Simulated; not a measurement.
# BGaH6SSi: a spread of methods and bases, part 2 of 2

Gaussian basis; the settings change from run to run. Earlier steps stand in the parts before.

**6. B2PLYP/def2-SVP**

This run has the search for lower states set to full.

File in.yaml:

```yaml
crystal:
  periodic: [false, false, false]
  atoms:
    - {symbol: B, position_ang: [-0.552028, 1.856537, -1.004115]}
    - {symbol: S, position_ang: [0.920494, 1.210795, -1.765892]}
    - {symbol: Ga, position_ang: [1.266844, -0.651197, -0.574954]}
    - {symbol: Si, position_ang: [-0.275797, -1.196467, 1.193024]}
    - {symbol: H, position_ang: [-0.993374, 2.877114, -1.438062]}
    - {symbol: H, position_ang: [-1.087203, 1.298350, -0.092270]}
    - {symbol: H, position_ang: [2.538895, -1.444158, -1.039696]}
    - {symbol: H, position_ang: [-1.649107, -1.371047, 0.648699]}
    - {symbol: H, position_ang: [0.131294, -2.464221, 1.858494]}
    - {symbol: H, position_ang: [-0.300018, -0.115717, 2.214772]}
basis:
  gaussian: {orbitals: def2-SVP}
hamiltonian: {xc: {name: B2PLYP}}
scf: {lower_state_search: full}
output: {forces: true}
```

Command:

```console
$ dft run in.yaml --threads 2 --pin off --events-out ev --progress --plain --max-ram 32768MiB --backend cpu
```

The program printed (excerpt; [...] marks lines left out):

```text
Functional definition: B2PLYP
  name "B2PLYP"
  cite "Grimme, J. Chem. Phys. 124, 034108 (2006) doi:10.1063/1.2148954"
  cite "Becke, Phys. Rev. A 38, 3098 (1988) doi:10.1103/PhysRevA.38.3098"
  cite "Lee, Yang & Parr, Phys. Rev. B 37, 785 (1988) doi:10.1103/PhysRevB.37.785"
[...]
1101 factors; integrals over basis functions are off by at most 1.2e-3 eV
[...]
mean field -71829.42488739 eV, -2639.6826768786 hartree, gradient 6.5e-6 eV, S^2 0.000000; 0 other end points of the search recorded, 0 dependent functions left out
20 core orbitals not correlated: weight in the atoms' cores, before any rotation towards them, 1.000 or more for the frozen orbitals, at most 0.000 for the correlated occupied ones
reference -71829.42507205 eV, -2639.6826836650 hartree; 16, 16 occupied and 76, 76 virtual orbitals, 1101 factors
second order -17.95972663 eV of doubles, -0.00000000 eV of singles
[...]
Atom 0 at    -0.552028     1.856537    -1.004115 Å, force    -0.075513     0.040169     0.032228 eV/Å
Atom 1 at     0.920494     1.210795    -1.765892 Å, force     0.203235     0.064362    -0.227201 eV/Å
Atom 2 at     1.266844    -0.651197    -0.574954 Å, force     0.112915    -0.165951     0.035455 eV/Å
Atom 3 at    -0.275797    -1.196467     1.193024 Å, force    -0.043972    -0.070631     0.094577 eV/Å
Atom 4 at    -0.993374     2.877114    -1.438062 Å, force    -0.077051     0.170048    -0.068962 eV/Å
Atom 5 at    -1.087203     1.298350    -0.092270 Å, force    -0.096481    -0.047109     0.121121 eV/Å
Atom 6 at     2.538895    -1.444158    -1.039696 Å, force    -0.020658     0.017026     0.003963 eV/Å
Atom 7 at    -1.649107    -1.371047     0.648699 Å, force    -0.001003    -0.002643     0.000473 eV/Å
Atom 8 at     0.131294    -2.464221     1.858494 Å, force    -0.002825    -0.004064     0.005397 eV/Å
Atom 9 at    -0.300018    -0.115717     2.214772 Å, force     0.001352    -0.001207     0.002948 eV/Å
Dipole moment:     0.038212    -0.219729     0.143036 e Å
```

Run time: 6 s. Hardware: 2 threads of AMD EPYC 7R13, shared host.

Largest force 0.312 eV/Å, dipole 1.27 D.

**7. wPBEh/cc-pVTZ-DK**

This run has charge -1, multiplicity 2.

Changes to in.yaml since step 6:

```diff
@@ -14,5 +14,5 @@
 basis:
-  gaussian: {orbitals: def2-SVP}
-hamiltonian: {xc: {name: B2PLYP}}
-scf: {lower_state_search: full}
-output: {forces: true}
+  gaussian: {orbitals: cc-pVTZ-DK}
+total_charge: -1
+magnetization: {spin_polarized: true, initial_magnetization: 1}
+hamiltonian: {xc: {name: wPBEh}}
```

The command is unchanged.

The program printed (excerpt; [...] marks lines left out):

```text
Functional definition: wPBEh
  name "wPBEh"
  cite "Heyd, Scuseria & Ernzerhof, J. Chem. Phys. 118, 8207 (2003) doi:10.1063/1.1564060"
  cite "Krukau, Vydrov, Izmaylov & Scuseria, J. Chem. Phys. 125, 224106 (2006) doi:10.1063/1.2404663"
  cite "Heyd & Scuseria, J. Chem. Phys. 120, 7274 (2004) doi:10.1063/1.1668634"
  cite "Ernzerhof & Perdew, J. Chem. Phys. 109, 3313 (1998) doi:10.1063/1.476928"
  cite "Perdew, Burke & Ernzerhof, Phys. Rev. Lett. 77, 3865 (1996) doi:10.1103/PhysRevLett.77.3865"
  parent pbe
[...]
1558 factors; their error is unknown
122 factors; integrals over basis functions are off by at most 8.1e-7 eV
[...]
mean field -72417.79376122 eV, -2661.3048341812 hartree, gradient 4.6e-5 eV, S^2 0.760089; 3 other end points of the search recorded, 0 dependent functions left out
reference -72417.79380986 eV, -2661.3048359686 hartree; 37, 36 occupied and 188, 189 virtual orbitals, 1558 factors
Total energy: -72417.79380986 eV, -2661.3048359686 hartree
Relativity: scalar
```

Run time: 17 s. Hardware: 2 threads of AMD EPYC 7R13, shared host; peak memory 1 GiB.

⟨S²⟩ 0.760.

**8. PBE-QIDH/def2-mTZVP**

Set apart from the defaults: atoms shaken by 0.03 Å, density fitting with def2-universal-jkfit.

File in.yaml:

```yaml
crystal:
  periodic: [false, false, false]
  atoms:
    - {symbol: B, position_ang: [-0.594489, 1.845386, -0.972983]}
    - {symbol: S, position_ang: [0.868462, 1.175661, -1.780890]}
    - {symbol: Ga, position_ang: [1.240962, -0.677295, -0.610315]}
    - {symbol: Si, position_ang: [-0.323658, -1.246262, 1.192185]}
    - {symbol: H, position_ang: [-0.959274, 2.873084, -1.369884]}
    - {symbol: H, position_ang: [-1.131359, 1.316461, -0.103813]}
    - {symbol: H, position_ang: [2.542480, -1.498107, -1.056065]}
    - {symbol: H, position_ang: [-1.694802, -1.351286, 0.659658]}
    - {symbol: H, position_ang: [0.193695, -2.450254, 1.881023]}
    - {symbol: H, position_ang: [-0.305868, -0.175871, 2.238181]}
basis:
  gaussian: {orbitals: def2-mTZVP, fitting: {mean_field: def2-universal-jkfit}}
hamiltonian: {xc: {name: PBE-QIDH}}
```

The command is unchanged.

The program printed (excerpt; [...] marks lines left out):

```text
Functional definition: PBE-QIDH
  name "PBE-QIDH"
  cite "Brémond, Sancho-García, Pérez-Jiménez & Adamo, J. Chem. Phys. 141, 031101 (2014) doi:10.1063/1.4890314"
  cite "Perdew, Burke & Ernzerhof, Phys. Rev. Lett. 77, 3865 (1996) doi:10.1103/PhysRevLett.77.3865"
[...]
705 factors; integrals over basis functions are off by at most 6.7e-1 eV
[...]
mean field -71830.48220823 eV, -2639.7215327030 hartree, gradient 1.3e-6 eV, S^2 0.000000; 0 other end points of the search recorded, 0 dependent functions left out
20 core orbitals not correlated: weight in the atoms' cores, before any rotation towards them, 1.000 or more for the frozen orbitals, at most 0.000 for the correlated occupied ones
reference -71830.48222345 eV, -2639.7215332622 hartree; 16, 16 occupied and 81, 81 virtual orbitals, 705 factors
second order -14.81233580 eV of doubles, -0.00000000 eV of singles
Total energy: -71835.41966872 eV, -2639.9029810291 hartree
```

Run time: 2.5 s. Hardware: 2 threads of AMD EPYC 7R13, shared host.

**9. wB97X/aug-cc-pVTZ**

Set apart from the defaults: multiplicity 3, atoms shaken by 0.15 Å, a point charge of 2.00 e beside it.

File in.yaml:

```yaml
crystal:
  periodic: [false, false, false]
  atoms:
    - {symbol: B, position_ang: [-0.333930, 1.688679, -0.698126]}
    - {symbol: S, position_ang: [0.960856, 1.331011, -1.730078]}
    - {symbol: Ga, position_ang: [1.151951, -0.470096, -0.552554]}
    - {symbol: Si, position_ang: [-0.384593, -1.246567, 1.294688]}
    - {symbol: H, position_ang: [-1.110140, 2.953166, -1.198343]}
    - {symbol: H, position_ang: [-1.248312, 1.452310, -0.133590]}
    - {symbol: H, position_ang: [2.264452, -1.430774, -1.204671]}
    - {symbol: H, position_ang: [-1.700453, -1.509429, 0.420083]}
    - {symbol: H, position_ang: [0.082330, -2.577994, 1.750829]}
    - {symbol: H, position_ang: [-0.219125, -0.295130, 2.358350]}
basis:
  gaussian: {orbitals: aug-cc-pVTZ, point_charges: [{charge: 2.00, position_ang: [6.310, -0.482, -0.811]}]}
magnetization: {spin_polarized: true, initial_magnetization: 2}
hamiltonian: {xc: {name: wB97X}}
```

Command:

```console
$ dft run in.yaml --threads 2 --pin off --events-out ev --progress --plain --max-ram 32768MiB --backend cuda --devices 0, --max-vram 18GiB
```

The program printed (excerpt; [...] marks lines left out):

```text
Functional definition: wB97X
  name "wB97X"
  cite "Chai & Head-Gordon, J. Chem. Phys. 128, 084106 (2008) doi:10.1063/1.2834918"
  cite "Becke, J. Chem. Phys. 107, 8554 (1997) doi:10.1063/1.475007"
[...]
  # The coefficients of nought are those of the uniform gas.
[...]
      + exact_x_lr(omega)
[...]
      + integral(e_c_pw_opposite_spin*poly(b97_u_opposite, 1, cos1, cos2, cos3, cos4))
1769 factors; their error is unknown
629 factors; integrals over basis functions are off by at most 1.9e-5 eV
[...]
a density is far from that of the atoms, so the factors are made again for it
2124 factors; integrals over basis functions are off by at most 1.2e-3 eV
668 factors; integrals over basis functions are off by at most 1.9e-5 eV
[...]
mean field -71867.31265464 eV, -2641.0750266438 hartree, gradient 3.1e-5 eV, S^2 2.013382; 0 other end points of the search recorded, 0 dependent functions left out
reference -71867.31265322 eV, -2641.0750265919 hartree; 37, 35 occupied and 306, 308 virtual orbitals, 2124 factors
Total energy: -71867.31265322 eV, -2641.0750265919 hartree
```

Run time: 33 s. Hardware: 1 × H100 (card shared with other runs) with 2 threads of AMD EPYC 7R13, shared host; peak host memory 1.1 GiB.

⟨S²⟩ 2.013.

**10. BLYP/STO-3G**

Set apart from the defaults: multiplicity 3, coordinates scaled by 1.05, a grid of angular degree 47.

File in.yaml:

```yaml
crystal:
  periodic: [false, false, false]
  atoms:
    - {symbol: B, position_ang: [-0.579629, 1.949364, -1.054321]}
    - {symbol: S, position_ang: [0.966518, 1.271334, -1.854187]}
    - {symbol: Ga, position_ang: [1.330186, -0.683757, -0.603702]}
    - {symbol: Si, position_ang: [-0.289587, -1.256290, 1.252675]}
    - {symbol: H, position_ang: [-1.043042, 3.020970, -1.509965]}
    - {symbol: H, position_ang: [-1.141563, 1.363267, -0.096883]}
    - {symbol: H, position_ang: [2.665840, -1.516366, -1.091680]}
    - {symbol: H, position_ang: [-1.731562, -1.439599, 0.681134]}
    - {symbol: H, position_ang: [0.137858, -2.587432, 1.951419]}
    - {symbol: H, position_ang: [-0.315019, -0.121503, 2.325510]}
basis:
  gaussian: {orbitals: STO-3G, final_grid: {core_spheres: 20, valence_spheres: 16, degree: 47}}
magnetization: {spin_polarized: true, initial_magnetization: 2}
hamiltonian: {xc: {name: BLYP}}
output: {forces: true}
```

Command:

```console
$ dft run in.yaml --threads 2 --pin off --events-out ev --progress --plain --max-ram 32768MiB --backend cpu
```

The program printed (excerpt; [...] marks lines left out):

```text
Functional definition: BLYP
  name "BLYP"
  cite "Becke, Phys. Rev. A 38, 3098 (1988) doi:10.1103/PhysRevA.38.3098"
  cite "Lee, Yang & Parr, Phys. Rev. B 37, 785 (1988) doi:10.1103/PhysRevB.37.785"
[...]
518 factors; integrals over basis functions are off by at most 4.4e-5 eV
[...]
mean field -71024.68371503 eV, -2610.1089842676 hartree, gradient 7.4e-9 eV, S^2 2.004321; 10 other end points of the search recorded, 0 dependent functions left out
[...]
reference -71024.68405637 eV, -2610.1089968115 hartree; 37, 35 occupied and 10, 12 virtual orbitals, 518 factors
Total energy: -71024.68405637 eV, -2610.1089968115 hartree
Atom 0 at    -0.579629     1.949364    -1.054321 Å, force     0.267648     0.016940    -0.165761 eV/Å
Atom 1 at     0.966518     1.271334    -1.854187 Å, force    -1.877258    -0.429005     1.909514 eV/Å
Atom 2 at     1.330186    -0.683757    -0.603702 Å, force     0.842324    -0.460341    -0.354489 eV/Å
Atom 3 at    -0.289587    -1.256290     1.252675 Å, force    -0.289056    -0.207624     0.382355 eV/Å
Atom 4 at    -1.043042     3.020970    -1.509965 Å, force     0.787640    -1.639669     0.623655 eV/Å
Atom 5 at    -1.141563     1.363267    -0.096883 Å, force     0.891677     0.931853    -1.544558 eV/Å
Atom 6 at     2.665840    -1.516366    -1.091680 Å, force    -2.069991     1.231324     0.831274 eV/Å
Atom 7 at    -1.731562    -1.439599     0.681134 Å, force     1.880824     0.255687     0.712210 eV/Å
Atom 8 at     0.137858    -2.587432     1.951419 Å, force    -0.487918     1.743639    -0.976599 eV/Å
Atom 9 at    -0.315019    -0.121503     2.325510 Å, force     0.054110    -1.442803    -1.417601 eV/Å
Dipole moment:     0.001427    -0.124894     0.103193 e Å
```

It took 53 s on 2 threads of AMD EPYC 7R13, shared host.

Largest force 2.712 eV/Å, dipole 0.78 D, ⟨S²⟩ 2.004.

**11. All runs side by side**

```
                level  charge  multiplicity               geometry  functions  energy (eV)     time
        PBE0-DH/6-31G       0             1  relaxed, point charge         76   -71833.647    4.6 s
B2GP-PLYP/aug-cc-pVTZ       0             1                 shaken        343   -71842.770     25 s
   wB97M-V/cc-pVTZ-DK      -1             2                 shaken        225   -72423.160  3.1 min
         PBE0/cc-pVDZ       0             1                 scaled        107   -71848.237    2.1 s
      B2PLYP/def2-SVP       0             1                relaxed        112   -71834.274      6 s
     wPBEh/cc-pVTZ-DK      -1             2                relaxed        225   -72417.794     17 s
  PBE-QIDH/def2-mTZVP       0             1                 shaken        117   -71835.420    2.5 s
    wB97X/aug-cc-pVTZ       0             3   shaken, point charge        343   -71867.313     33 s
          BLYP/STO-3G       0             3                 scaled         47   -71024.684     53 s
```

**12. What came out**

What follows sums up all 2 parts.

| quantity | value |
| --- | --- |
| runs | 9 |
| quickest | PBE0/cc-pVDZ, 2.1 s |
| slowest | wB97M-V/cc-pVTZ-DK, 3.1 min |

The runs differ in state or geometry as well as level, so their energies can't be set against each other. wB97M-V/cc-pVTZ-DK took 92 times as long as PBE0/cc-pVDZ. The jobs differ in tasks and options as well as level. At the PBE0-D4/def2-TZVP geometry and in the same state, runs without warnings or point charges leave forces up to 0.31 eV/Å (B2PLYP/def2-SVP), against 4.1 eV/Å where the atoms were moved.
